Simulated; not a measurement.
A calculation with the program of Mo2SeS3 (native input, structure typed inline):

Contents of input.yaml:

```yaml
crystal:
  lattice:
    - [3.2172830351, 0.0, 0.0]
    - [-1.6086415176, 2.7862488396, 0.0]
    - [0.0, 0.0, 13.09156565]
  atoms:
    - { symbol: Mo, position: [0.0, 0.0, 0.25673034] }
    - { symbol: Mo, position: [0.3333333333, 0.6666666667, 0.74771524] }
    - { symbol: Se, position: [0.3333333333, 0.6666666667, 0.12666645] }
    - { symbol: S, position: [0.3333333333, 0.6666666667, 0.37352606] }
    - { symbol: S, position: [0.0, 0.0, 0.62991674] }
    - { symbol: S, position: [0.0, 0.0, 0.86544516] }
hamiltonian:
  xc: lda
  pseudopotentials: { kind: paw_fr }
magnetization:
  noncollinear: true
  spin_orbit: true
kpoints:
  mp_grid: { grid: [10, 10, 2] }
scf:
  occupations: { method: tetrahedron }
output:
  forces: true
  stress: true
  efg: {}
  write_density: true
  write_potential: true
  elf: true
  volumetric_format: npy
```

Potentials or basis: built-in PAW.

Run with:

```console
$ dft run input.yaml --threads 2 --pin off --max-ram 5120MiB --backend cpu --events-out ev --progress --plain --runs-dir out
```

The cell comes from a database or a generator and needn't be the stable form of this composition.

Task: Write the same calculation in another form: ASE script, structure from a POSCAR.

Result: As run:

Contents of run.py:

```python
import json

import ase.io
import numpy as np

import dft as az

atoms = ase.io.read("POSCAR", format="vasp")

calculation = (
    az.Crystal.from_ase(atoms)
    .calculation()
    .kpoints(10, 10, 2)
    .functional("lda")
    .pseudopotentials(kind="paw_fr")
    .spin("noncollinear", soc=True)
    .occupations(method="tetrahedron")
    .electric_field_gradient()
    .forces()
    .stress()
)
outcome = calculation.run(threads=2, events_out="events.jsonl")

report = outcome.report
for line in open("events.jsonl"):
    event = json.loads(line)
    if event["event"] == "scf_iter":
        d = event["data"]
        print(f"SCF {d['iter']:3d}  HF = {d['harris_foulkes_ev']:.6f} eV  dr2 = {d['dr2_ev']:.2e} eV")
    elif event["event"] in ("relax_step", "md_step"):
        d = event["data"]
        print(f"{event['event']} {d['step']:3d}  E = {d['lagrangian_ev']:.6f} eV")
np.set_printoptions(precision=5, suppress=True, linewidth=110)
print("converged:", report["converged"], "after", report["n_iterations"], "iterations")
print(f"free energy {report['free_energy_ev']:.6f} eV, Fermi level {report['fermi_energy_ev']:.4f} eV")
for key in ("band_edges_ev", "magnetization_mub", "site_moments_mub", "site_moments_nc_mub", "forces_ev_ang",
                "stress_gpa"):
    if report.get(key) is not None:
        print(key, np.array(report[key]), sep="\n")
```

Contents of POSCAR:

```
Mo2SeS3
1.0
    3.2172830351      0.0000000000      0.0000000000
   -1.6086415176      2.7862488396      0.0000000000
    0.0000000000      0.0000000000     13.0915656500
Mo Se S
2 1 3
Direct
    0.0000000000      0.0000000000      0.2567303400
    0.3333333333      0.6666666667      0.7477152400
    0.3333333333      0.6666666667      0.1266664500
    0.3333333333      0.6666666667      0.3735260600
    0.0000000000      0.0000000000      0.6299167400
    0.0000000000      0.0000000000      0.8654451600
```

Potentials or basis: built-in PAW.

Run with:

```bash
$ python run.py
```

Both were run:

|  | native input, structure typed inline | ASE script, structure from a POSCAR |
| --- | --- | --- |
| Pressure | -5.7 GPa | -5.7 GPa |
| Largest force | 0.341 eV/Å | 0.341 eV/Å |
| Band gap on the k mesh | 0.92 eV, indirect (least direct gap 1.35 eV) | 0.92 eV, indirect (least direct gap 1.35 eV) |

Keys that steer only the numerical path or the files written may differ.

Caveat: with tetrahedron occupations forces and stress needn't match the slope of the energy.

Run times: of two timed runs behind this (inputs of 6 atoms), the shorter took 44 s of wall time and the longer 52 s, on 2 threads of Intel Xeon Platinum 8259CL (Skylake/Cascade Lake). The hosts were shared, and the program was a development build.
